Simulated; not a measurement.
# An interface of ZnS on Si, part 4 of 4

This session takes Si and sets out to find the bulk's equilibrium cell, relax bulk ZnS, strain ZnS to the base's plane, then build the interface, and read its line-up and energy.

DFT r2SCAN, scalar-relativistic, plane waves, PAW.

## Step 13: Relaxing the stack

The input, input.yaml:

```yaml
crystal:
  lattice:
    - [3.8496382918, 0.0, 0.0]
    - [-1.9248191459, 3.333884556, 0.0]
    - [11.5489148753, 6.6677691121, 18.7051785908]
  atoms:
    - { symbol: Si, position: [1.2264110717, 0.6132055358, 0.0267305654] }
    - { symbol: Si, position: [0.7250378296, 0.8625189148, 0.0687405426] }
    - { symbol: Si, position: [1.2209181034, 0.6104590517, 0.1947704741] }
    - { symbol: Si, position: [0.7195448614, 0.8597724307, 0.2367804513] }
    - { symbol: Si, position: [1.2154251352, 0.6077125676, 0.3628103829] }
    - { symbol: Si, position: [0.7140518932, 0.8570259466, 0.40482036] }
    - { symbol: Zn, position: [1.2121535685, 0.6060767842, 0.5302949412] }
    - { symbol: S, position: [0.7173234599, 0.8586617299, 0.570669135] }
    - { symbol: Zn, position: [1.2176465367, 0.6088232684, 0.6955883658] }
    - { symbol: S, position: [0.7228164281, 0.8614082141, 0.7359625596] }
    - { symbol: Zn, position: [1.2231395049, 0.6115697525, 0.8608817904] }
    - { symbol: S, position: [0.7283093963, 0.8641546982, 0.9012559843] }
basis:
  ecutwfc: 500
kpoints:
  mp_grid: { grid: [9, 9, 2] }
hamiltonian:
  xc: r2scan
scf:
  occupations: { method: gaussian, width: 0.02 }
output:
  forces: true
  stress: true
  eigenvalues: true
  populations: true
  write_density: true
  write_potential: true
  elf: true
  volumetric_format: npy
relax:
  adjacent_minimum: "off"
  f_tol: 0.02
  max_steps: 70
  cell: { fix: [a, b, gamma], stress_tol: 0.15 }
```

The run is started by

```sh
$ dft run input.yaml --threads 2 --pin off --max-ram 5120MiB --backend cpu --events-out ev --progress --plain --runs-dir out
```

The log of the run:

```text
Warning: crystal.symmetry: narrowed to the stabiliser of the k-point mesh — unitary ops 6 → 2; excluded 4 operations that carry a point of the 9×9×2 mesh (shift [0, 0, 0]) off the mesh (the run samples exactly the mesh kpoints.mp_grid names, as under crystal.symmetry.detect: false, and its converged state has the mesh's symmetry, not the crystal's; ε∞, the Born charges and the force constants of a linear response (`dielectric:` by the response, `phonons.method: dfpt`) are averaged over those of the crystal's operations that the state keeps within a tolerance, where `mesh_tensors`, `unaveraged_element` or `gamma_mean_max_change_ev_ang2` stands beside them; a row that `dielectric.field_direction` solves alone is averaged likewise, with nothing beside; a Γ-centred mesh of equal divisions is mapped onto itself by every operation and keeps the whole group, as does a half-shifted one under kpoints.further_shifts: images)
Warning: RAYON_NUM_THREADS=2 ignored (pool sized by the plan → 2); use --threads N
[... 11 set-up lines as earlier in the session ...]
Crystal: 12 atoms, lattice volume = 240.067 Å³
Basis set: ecut = 500 eV, 5979 PW (Γ), exchange–correlation on 120×120×720 points (64 copies of the dense FFT grid, shifted against one another)
Bands: 51, of which v1, the nominal top of the filled ones, is band 39 counted from 1 (38 counted from 0)
Symmetry: 2 space group operations
k-points: 50 of 162 (time reversal used)
[... 13 set-up lines as earlier in the session ...]
SCF iter   1: F=—  HF=-16533.613336 eV  |F-HF|=—  |Δ(HF+E_count)|=         —  Δρ=1.12e-2  dr2=1.05e0  dr2_τ=5.44e-2  ethr=1.77e-3  ⟨swp⟩=7.5  Hψ=12279  notcnv=0  defer=52
preconditioner: auto → Resta (q_TF=auto, 2.262 Å⁻¹)  ε∞=5.4  [insulator: Δε(μ)=0.770 eV  Ē_g=10.136 eV  σ=0.020 eV  W_gap=1.00  n_scr=54 (ndim 8)  ℏωp=21.2 eV  f_vac=0.000  D(μ)=0.00/eV (n_scr^D=0)  ε∞_Penn≈5.4]
SCF iter   2: F=—  HF=-16533.554471 eV  |F-HF|=—  |Δ(HF+E_count)|=   5.89e-2  Δρ=3.21e-3  dr2=4.31e-2  dr2_τ=1.12e-3  ethr=1.35e-3  ⟨swp⟩=2.6  Hψ=4689  notcnv=0  defer=347
SCF iter   3: F=—  HF=-16533.544110 eV  |F-HF|=—  |Δ(HF+E_count)|=   1.04e-2  Δρ=3.12e-3  dr2=1.98e-2  dr2_τ=1.19e-4  ethr=5.53e-5  ⟨swp⟩=2.8  Hψ=4966  notcnv=0  defer=336
SCF iter   4: F=—  HF=-16533.541057 eV  |F-HF|=—  |Δ(HF+E_count)|=   3.05e-3  Δρ=1.00e-3  dr2=3.46e-3  dr2_τ=4.39e-5  ethr=2.54e-5  ⟨swp⟩=2.2  Hψ=4169  notcnv=0  defer=336
SCF iter   5: F=—  HF=-16533.541026 eV  |F-HF|=—  |Δ(HF+E_count)|=   3.05e-5  Δρ=3.17e-4  dr2=1.78e-3  dr2_τ=2.85e-6  ethr=4.44e-6  ⟨swp⟩=2.0  Hψ=3347  notcnv=0  defer=336
SCF iter   6: F=—  HF=-16533.541025 eV  |F-HF|=—  |Δ(HF+E_count)|=   1.62e-6  Δρ=2.16e-4  dr2=1.14e-3  dr2_τ=1.79e-6  ethr=2.28e-6  ⟨swp⟩=2.1  Hψ=2588  notcnv=0  defer=336
SCF iter   7: F=—  HF=-16533.541005 eV  |F-HF|=—  |Δ(HF+E_count)|=   2.00e-5  Δρ=9.45e-5  dr2=1.24e-4  dr2_τ=1.97e-7  ethr=1.47e-6  ⟨swp⟩=1.0  Hψ=2214  notcnv=0  defer=336
SCF iter   8: F=—  HF=-16533.541007 eV  |F-HF|=—  |Δ(HF+E_count)|=   2.32e-6  Δρ=3.50e-5  dr2=1.73e-5  dr2_τ=3.54e-8  ethr=1.59e-7  ⟨swp⟩=2.0  Hψ=3803  notcnv=0  defer=336
SCF iter   9: F=—  HF=-16533.540899 eV  |F-HF|=—  |Δ(HF+E_count)|=   1.08e-4  Δρ=1.20e-5  dr2=6.22e-7  dr2_τ=4.72e-9  ethr=2.22e-8  ⟨swp⟩=2.0  Hψ=2791  notcnv=0  defer=336
SCF iter  10: F=—  HF=-16533.540899 eV  |F-HF|=—  |Δ(HF+E_count)|=   7.64e-8  Δρ=4.55e-6  dr2=5.53e-7  dr2_τ=1.03e-9  ethr=7.97e-10  ⟨swp⟩=2.0  Hψ=3898  notcnv=0  defer=336
SCF iter  11: F=—  HF=-16533.540899 eV  |F-HF|=—  |Δ(HF+E_count)|=   1.05e-8  Δρ=2.05e-6  dr2=1.28e-7  dr2_τ=7.93e-11  ethr=7.08e-10  ⟨swp⟩=1.0  Hψ=2222  notcnv=0  defer=336
SCF iter  12: F=-16533.540899 eV  HF=-16533.540899 eV  |F-HF|=6.95e-9  |Δ(HF+E_count)|=   1.52e-9  Δρ=1.17e-6  dr2=6.10e-9  dr2_τ=1.95e-11  ethr=1.28e-10  ⟨swp⟩=17.7  Hψ=21304  notcnv=0
SCF 1 converged in 12 iterations: F = -16533.540899 eV  dr2 = 6.10e-9
relax step   1: F+E_penalty+E_count = -16533.54089925 eV  Δ(F+E_penalty+E_count) = +0.000e0 eV  max|allowed force component| = 1.024e0 eV/Å  Δτ_max = 0.0000 Å  P = -0.210 GPa  Ω = 240.067 Å³  fix = [a, b, gamma]  reactions: a +0.042, b +0.028 GPa; gamma -0.008 GPa/rad  (12 SCF iters, dr2 threshold 1.00e-7 eV, accepted)
[... 15 lines left out ...]
relax step   2: F+E_penalty+E_count = -16533.67267483 eV  Δ(F+E_penalty+E_count) = -1.318e-1 eV  max|allowed force component| = 4.818e-1 eV/Å  Δτ_max = 0.0742 Å  P = -0.398 GPa  Ω = 240.878 Å³  energy of the carried Pulay correction = -1.088e-4 eV  fix = [a, b, gamma]  reactions: a -0.297, b -0.198 GPa; gamma +0.057 GPa/rad  (9 SCF iters, dr2 threshold 1.20e-6 eV, accepted)
[... 11 lines left out ...]
relax step   3: F+E_penalty+E_count = -16533.71273396 eV  Δ(F+E_penalty+E_count) = -4.006e-2 eV  max|allowed force component| = 1.351e-1 eV/Å  Δτ_max = 0.0511 Å  P = -0.373 GPa  Ω = 241.475 Å³  energy of the carried Pulay correction = -1.886e-4 eV  fix = [a, b, gamma]  reactions: a -0.792, b -0.528 GPa; gamma +0.152 GPa/rad  (7 SCF iters, dr2 threshold 1.20e-6 eV, accepted)
[... 10 lines left out ...]
relax step   4: F+E_penalty+E_count = -16533.71545127 eV  Δ(F+E_penalty+E_count) = -2.717e-3 eV  max|allowed force component| = 3.252e-2 eV/Å  Δτ_max = 0.0243 Å  P = -0.567 GPa  Ω = 241.980 Å³  energy of the carried Pulay correction = -2.558e-4 eV  fix = [a, b, gamma]  reactions: a -0.879, b -0.586 GPa; gamma +0.169 GPa/rad  (6 SCF iters, dr2 threshold 1.14e-6 eV, accepted)
[... 10 lines left out ...]
relax step   5: F+E_penalty+E_count = -16533.71585270 eV  Δ(F+E_penalty+E_count) = -4.014e-4 eV  max|allowed force component| = 1.176e-2 eV/Å  Δτ_max = 0.0059 Å  P = -0.473 GPa  Ω = 241.695 Å³  energy of the carried Pulay correction = -2.178e-4 eV  fix = [a, b, gamma]  reactions: a -0.834, b -0.556 GPa; gamma +0.161 GPa/rad  (6 SCF iters, dr2 threshold 1.39e-7 eV, accepted)
[... 10 lines left out ...]
relax step   6: F+E_penalty+E_count = -16533.71607913 eV  Δ(F+E_penalty+E_count) = -2.264e-4 eV  max|allowed force component| = 1.183e-2 eV/Å  Δτ_max = 0.0000 Å  P = -0.473 GPa  Ω = 241.695 Å³  fix = [a, b, gamma]  reactions: a -0.835, b -0.556 GPa; gamma +0.161 GPa/rad  stress off target by 2.77e-2 GPa on what of the cell is left free  SCF on the basis re-selected at this cell (its energy is not comparable with the rows above)  (5 SCF iters)
basis re-selected at this cell: Δ(F+E_penalty+E_count) = -2.264e-4 eV, ΔP = +0.000 GPa vs the last step (what re-selecting the basis moved, of the pressure what is left beyond the Pulay correction that the steps carried, after the strain that the cell walked since its last selection, with what the two solves' SCF thresholds leave and, on support functions, any second-order correction that the steps lacked; it is no measure of the basis error at this ecutwfc). This SCF's stress stands 2.77e-2 GPa from its target on what of the cell is left free (relax.cell.stress_tol is 1.50e-1 GPa) and its largest allowed force component is 1.18e-2 eV/Å (relax.f_tol is 2.00e-2 eV/Å): within both
SCF converged after 5 iterations
Free energy (F): -16533.716079 eV
Harris-Foulkes:  -16533.716079 eV  (|F-HF|=7.28e-11)
Internal energy: -16533.716079 eV  (E = F + TS)
E sigma→0 (E₀):  -16533.716079 eV
Entropy (-TS):   -0.000000 eV (-0.000 meV/atom)
Fermi energy:    6.761837 eV
--- Per-component energies (eV) ---
  E_band       = -7.468230
  E_kinetic    = 953.215374
  E_local      = -11770.231607  (includes V_loc(G=0)·N_el)
  E_nonlocal   = 2087.949886
  E_hartree    = 5345.025831
  E_xc         = -955.562402
  E_vxc        = -742.164944  (∫ρ·V_xc dr)
  E_paw        = -10494.906787  (= ΣΔE_a)
  E_vpaw       = -1260.096378  (= ΣTr[D̂ρ^β])
  E_aug_tail   = -0.000162  (compensation charges beyond the density's cutoff)
  E_vtau       = 33.807300  (kinetic-family band-sum trace: ∫τ·v_τ [+ j·A + Jᵃ·Aᵃ] dr)
  E_ewald      = -1697.870459
  E_core_change = -1.335754  (= ΣΔE_core)
  E_smearing   = -0.000000  (= −TS)
  E_closure    = -0.000000  (closes the sum)
  Σ components = -16533.716079   (vs F -16533.716079, Δ=0.00e0)
--- Forces (eV/Å), atoms counted from 1 ---
  atom   1  Si    -0.00000360    -0.00000208    -0.00125877
  atom   2  Si     0.00000613     0.00000354     0.00504633
  atom   3  Si     0.00000390     0.00000225    -0.00835051
  atom   4  Si    -0.00000416    -0.00000240     0.00041289
  atom   5  Si     0.00001829     0.00001056    -0.00215173
  atom   6  Si    -0.00001560    -0.00000901     0.01182971
  atom   7  Zn    -0.00000368    -0.00000213    -0.00730413
  atom   8  S      0.00000245     0.00000142     0.00275009
  atom   9  Zn    -0.00000068    -0.00000039    -0.00671807
  atom  10  S      0.00000493     0.00000285     0.00550276
  atom  11  Zn    -0.00000832    -0.00000481    -0.00410412
  atom  12  S      0.00000033     0.00000019     0.00434731
  max |Σ_I F_I| component: 1.76e-6 eV/Å
--- Stress (GPa, compression-positive) ---
       -0.695576       0.000002       0.000024
        0.000002      -0.695578       0.000014
        0.000024       0.000014      -0.027651
  P = ⅓ Tr σ = -0.4729 GPa (-4.729 kbar)
--- Band table (eV; the first three rows and the last of 50) ---
  k-point 0: bands = ["-9.7782", "-8.3570", "-7.1875", "-6.1675", "-5.0808", "-3.8678", "-2.3780", "-2.3780", "-2.3201", "-1.9717", "-1.9717", "-1.4073", "-1.2234", "-1.2234", "-0.9281", "-0.8412", "-0.8412", "-0.1916", "-0.1747", "-0.1747", "0.1852", "0.1852", "0.8329", "1.0200", "2.8721", "2.8721", "3.2241", "3.7113", "4.3073", "4.3074", "4.8072", "4.8073", "5.4682", "5.4682", "5.6774", "5.6775", "6.3816", "6.7059", "6.7060", "6.9506", "8.1549", "8.3265", "8.7953", "8.8948", "8.8948", "9.4129", "9.8058", "9.8058", "9.8493", "10.2088", "10.7228"]
[... 3 lines left out ...]
--- Relaxed structure (5 steps of the walk, 5 accepted, 1 SCFs on fresh bases) ---
  F+E_penalty+E_count = -16533.71607913 eV   max|allowed force component| = 1.183e-2 eV/Å   (the final SCF, on the basis selected at the relaxed cell)
  cell:  # Å, volume = 241.6945 Å³
    - [3.8496382917452556, -4.896220666579707e-12, -8.080346288753996e-6]
    - [-1.924819145876868, 3.333884556040066, -1.4056874783356628e-11]
    - [11.548875613173239, 6.667746444182475, 18.83196157136923]
  atoms:
    - { symbol: Si, position: [1.2276366988775063, 0.6138183494387534, 0.02642205986622364] }
    - { symbol: Si, position: [0.732832287790101, 0.8664161438950506, 0.06679009618086072] }
    - { symbol: Si, position: [1.229274882430666, 0.6146374412153334, 0.1926781176194913] }
    - { symbol: Si, position: [0.7306408600357404, 0.8653204300178701, 0.23400369669332724] }
    - { symbol: Si, position: [1.2285944380567666, 0.6142972190283837, 0.3595157399387624] }
    - { symbol: Si, position: [0.730462982928269, 0.8652314914641349, 0.40071605775603597] }
    - { symbol: Zn, position: [1.22206346814042, 0.6110317340702098, 0.5278184392888748] }
    - { symbol: S, position: [0.6958226679329407, 0.8479113339664706, 0.5760466177215411] }
    - { symbol: Zn, position: [1.218586397870621, 0.6092931989353108, 0.695354672396249] }
    - { symbol: S, position: [0.6996053678026426, 0.8498026839013217, 0.7417673382099924] }
    - { symbol: Zn, position: [1.222453590104275, 0.6112267950521384, 0.8610568765272132] }
    - { symbol: S, position: [0.7048041476300462, 0.8524020738150233, 0.9071358404014287] }
--- Löwdin populations: 12 sites ---
  site symbol       q [e]
     0     Si      3.7829
     1     Si      4.0075
     2     Si      3.9639
     3     Si      3.9645
     4     Si      3.9344
     5     Si      4.3581
     6     Zn     10.7484
     7      S      7.1132
     8     Zn     10.7038
     9      S      7.1054
    10     Zn     10.7078
    11      S      6.7596
  spilling = 0.010903 (of n_electrons = 78.000000)
```

It took 3.5 min on 2 threads of Intel Xeon 6975P-C (Granite Rapids), shared host; peak memory 1.4 GiB.

Step by step:

| step | E - E(step 1) (eV/cell) | largest force component (eV/Å) | pressure (GPa) | volume (Å³) |
| --- | --- | --- | --- | --- |
| 1 | 0.0000 | 1.0244 | -0.21 | 240.07 |
| 2 | -0.1318 | 0.4818 | -0.40 | 240.88 |
| 3 | -0.1718 | 0.1351 | -0.37 | 241.48 |
| 4 | -0.1746 | 0.0325 | -0.57 | 241.98 |
| 5 | -0.1750 | 0.0118 | -0.47 | 241.69 |
| 6 | -0.1752 | 0.0118 | -0.47 | 241.69 |

Step 1 is the start. Step 6 repeats the geometry before it on a plane-wave basis chosen anew for that cell, so its energy need not be comparable with the rows above.

|  | before | after | change |
| --- | --- | --- | --- |
| a (Å) | 3.850 | 3.850 | 0.0 % |
| b (Å) | 3.850 | 3.850 | 0.0 % |
| c (Å) | 22.972 | 23.075 | +0.4 % |
| β (°) | 59.82 | 59.97 | +0.2 % |
| volume (Å³/atom) | 20.01 | 20.14 | +0.7 % |
| shortest distance (Å) | 2.337 | 2.246 | -3.9 % |
| space group (0.01 Å) | P3m1 | P3m1 | same |

Plane-averaged electrostatic potential energy of an electron across the stack, counted from the valence-band top:

z (Å), V (eV) and a bar:
```
     0.00      -5.14 ##############
     0.42     -10.25 #####
     0.84     -12.92 
     1.05     -12.53 #
     1.46      -8.86 ########
     1.88      -2.72 ###################
     2.30       1.09 ##########################
     2.72       0.69 #########################
     3.14      -4.07 ################
     3.35      -6.96 ###########
     3.77     -10.89 ####
     4.18     -11.43 ###
     4.60      -7.92 #########
     5.02      -1.85 #####################
     5.23       0.74 #########################
     5.65       2.34 ############################
     6.07      -0.16 ########################
     6.49      -6.00 #############
     6.91     -10.00 #####
     7.32     -10.57 ####
     7.53      -9.09 #######
     7.95      -4.18 ################
     8.37       1.59 ###########################
     8.79       3.28 ##############################
     9.21       1.07 ##########################
     9.42      -1.25 ######################
     9.83      -5.04 ###############
    10.25      -7.40 ##########
    10.67      -6.56 ############
    11.09      -3.92 #################
    11.30      -2.15 ####################
    11.72       2.19 ############################
    12.14       2.11 ############################
    12.55      -2.14 ####################
    12.97      -6.13 #############
    13.39      -8.78 ########
    13.60      -9.03 #######
    14.02      -6.25 ############
    14.44      -3.12 ##################
    14.86       1.14 ##########################
    15.27       0.85 #########################
    15.48      -1.08 ######################
    15.90      -5.74 #############
    16.32      -8.87 ########
    16.74     -10.15 #####
    17.16      -7.26 ##########
    17.58      -3.96 #################
    17.79      -1.40 #####################
    18.20       0.45 #########################
    18.62      -2.23 ####################
```

By site:

| atom | Löwdin electrons |
| --- | --- |
| Si1 | 3.78 |
| Si2 | 4.01 |
| Si3 | 3.96 |
| Si4 | 3.96 |
| Si5 | 3.93 |
| Si6 | 4.36 |
| Zn7 | 10.75 |
| S8 | 7.11 |
| Zn9 | 10.70 |
| S10 | 7.11 |
| Zn11 | 10.71 |
| S12 | 6.76 |

The Löwdin counts miss 0.85 of the 78 electrons, which the atomic orbitals do not span, so they are no charges.

Density in a lattice plane of the grid's cell (edges 3.85 and 23.08 Å, at 0.609 of the third edge), which holds Si and Zn.

Ten even steps from '0' (0.03 e/Å³) to '9' (28.68 e/Å³):
```
000000
000000
033000
000000
000000
091000
000000
000000
020000
000000
000000
000000
000000
000000
000000
000000
000000
000000
000000
000000
```
Columns run along the first of these edges and rows up along the second, over one cell in 6 and 20 even steps from the bottom left corner. Atoms in the plane (fractional): Si at (0.23, 0.03), Si at (0.23, 0.19), Si at (0.23, 0.36), Zn at (0.22, 0.53), Zn at (0.22, 0.70), Zn at (0.22, 0.86).

ELF in the same plane.

Values, 12 rows by 6 columns:
```
0.14 0.18 0.75 0.81 0.83 0.55
0.13 0.15 0.06 0.18 0.09 0.05
0.14 0.17 0.76 0.82 0.83 0.55
0.13 0.16 0.07 0.18 0.09 0.05
0.14 0.19 0.75 0.82 0.84 0.56
0.18 0.18 0.06 0.21 0.12 0.05
0.51 0.63 0.77 0.53 0.64 0.76
0.45 0.45 0.43 0.52 0.35 0.18
0.51 0.63 0.76 0.49 0.61 0.76
0.46 0.45 0.42 0.53 0.35 0.17
0.46 0.59 0.75 0.50 0.61 0.75
0.43 0.37 0.31 0.44 0.34 0.17
```
Columns run along the first of these edges and rows up along the second, over one cell in 6 and 12 even steps from the bottom left corner. Atoms in the plane (fractional): Si at (0.23, 0.03), Si at (0.23, 0.19), Si at (0.23, 0.36), Zn at (0.22, 0.53), Zn at (0.22, 0.70), Zn at (0.22, 0.86).

Both are smooth fields of the valence electrons: close to the nuclei they are not physical.

Outside the cores ELF peaks at 0.96 on the Si–Si line, 1.1 Å from Si; 0.94 on the Si–Zn line, 0.9 Å from Si; 0.91 on the S–Zn line, 0.8 Å from S.

## Step 14: Changing settings: chi_scale 0.1, n_extra_bands 2

The input, input.yaml:

```yaml
crystal:
  lattice:
    - [3.8496382917, 0.0, -8.0803e-06]
    - [-1.9248191459, 3.333884556, 0.0]
    - [11.5488756132, 6.6677464442, 18.8319615714]
  atoms:
    - { symbol: Si, position: [1.2276366989, 0.6138183494, 0.0264220599] }
    - { symbol: Si, position: [0.7328322878, 0.8664161439, 0.0667900962] }
    - { symbol: Si, position: [1.2292748824, 0.6146374412, 0.1926781176] }
    - { symbol: Si, position: [0.73064086, 0.86532043, 0.2340036967] }
    - { symbol: Si, position: [1.2285944381, 0.614297219, 0.3595157399] }
    - { symbol: Si, position: [0.7304629829, 0.8652314915, 0.4007160578] }
    - { symbol: Zn, position: [1.2220634681, 0.6110317341, 0.5278184393] }
    - { symbol: S, position: [0.6958226679, 0.847911334, 0.5760466177] }
    - { symbol: Zn, position: [1.2185863979, 0.6092931989, 0.6953546724] }
    - { symbol: S, position: [0.6996053678, 0.8498026839, 0.7417673382] }
    - { symbol: Zn, position: [1.2224535901, 0.6112267951, 0.8610568765] }
    - { symbol: S, position: [0.7048041476, 0.8524020738, 0.9071358404] }
basis:
  ecutwfc: 500
kpoints:
  mp_grid: { grid: [9, 9, 2] }
hamiltonian:
  xc: r2scan
scf:
  occupations: { method: gaussian, width: 0.02 }
  initial_density: { chi_scale: 0.1 }
  n_extra_bands: 2
output:
  forces: true
  eigenvalues: true
  stress: true
```

The run is started by

```sh
$ dft run input.yaml --threads 2 --pin off --max-ram 5120MiB --backend cpu --events-out ev --progress --plain --runs-dir out
```

The log of the run (excerpt; [...] marks lines left out):

```text
Warning: at least one further symmetry operation maps every atom of the structure, as the run holds it, onto an atom to within 2.16e-5 (fractional), and is not used: no operation is sought that the atoms, as the run holds them, miss by more than 2.00e-5, twice crystal.symmetry.tolerance [...]
Warning: RAYON_NUM_THREADS=2 ignored (pool sized by the plan → 2); use --threads N
scf.n_extra_bands = 2 over 39 filled bands (N_el = 78.0): the run solves 41 bands
[...]
[... 2 set-up lines as earlier in the session ...]
[...]
  atom   2  Si     0.00000614     0.00000355     0.00506502
  atom   3  Si     0.00000389     0.00000225    -0.00842469
  atom   4  Si    -0.00000419    -0.00000242     0.00047005
  atom   5  Si     0.00001829     0.00001056    -0.00214528
  atom   6  Si    -0.00001562    -0.00000902     0.01175071
  atom   7  Zn    -0.00000367    -0.00000212    -0.00728626
  atom   8  S      0.00000244     0.00000141     0.00276027
[...]
--- Stress (GPa, compression-positive) ---
       -0.695561       0.000002       0.000024
        0.000002      -0.695563       0.000014
        0.000024       0.000014      -0.027675
  P = ⅓ Tr σ = -0.4729 GPa (-4.729 kbar)
--- Band table (eV; the first three rows and the last of 50) ---
[...]
```

Wall time 57 s (2 threads of Intel Xeon 6975P-C (Granite Rapids), shared host); peak memory 1.3 GiB.

| run | ending | energy change | pressure (GPa) | gap (eV) | force (eV/Å) | cycles | time |
| --- | --- | --- | --- | --- | --- | --- | --- |
| step 13 | converged | 0 | -0.5 | 0.11 | 0.01 | - | 3.5 min |
| variant | converged | 0.0 meV/atom | -0.5 | 0.11 | 0.01 | 23 | 57 s |

With the changed start and band count the energy agrees within 0.5 meV/atom.

The plane's vectors are held, so a pressure remains.

## Step 15: What the interface gives

| quantity | value |
| --- | --- |
| distance across the interface (one of the two) | 2.39 Å |
| slope of the mean potential in base and film | +0.306, -0.389 eV/Å |
| excess energy, both interfaces | 1.27 J/m² |
| gap of the stack on the mesh | 0.11 eV |

## Step 16: What came out

This closing draws on all 4 parts. Changes of volume or cell count from the first structure of part 1.

| quantity | value |
| --- | --- |
| bulk: relaxed cell (conventional) | a = 5.444 Å, b = 5.444 Å, c = 5.444 Å, α = 90.00°, β = 90.00°, γ = 90.00° |
| bulk: space group (0.01 Å) | Fd-3m (No. 227) |
| bulk: volume | 20.17 Å³/atom |
| strain of the film in the plane (xx, yy) | +1.0 %, +1.0 % |
| strain energy of the film | 2 meV/atom |
| excess energy, both interfaces | 1.27 J/m² |
| gap of the stack on the mesh | 0.11 eV |

What this shows: The bulk's relaxed volume is 0.7 % larger than at the start. The mean potential slopes too steeply across these thin layers for an offset or barrier to be read. Against the base's bulk and the strained film's bulk the cell costs 1.27 J/m² for its two interfaces. Gaps are read on the k points sampled, so a crossing between them can be missed.
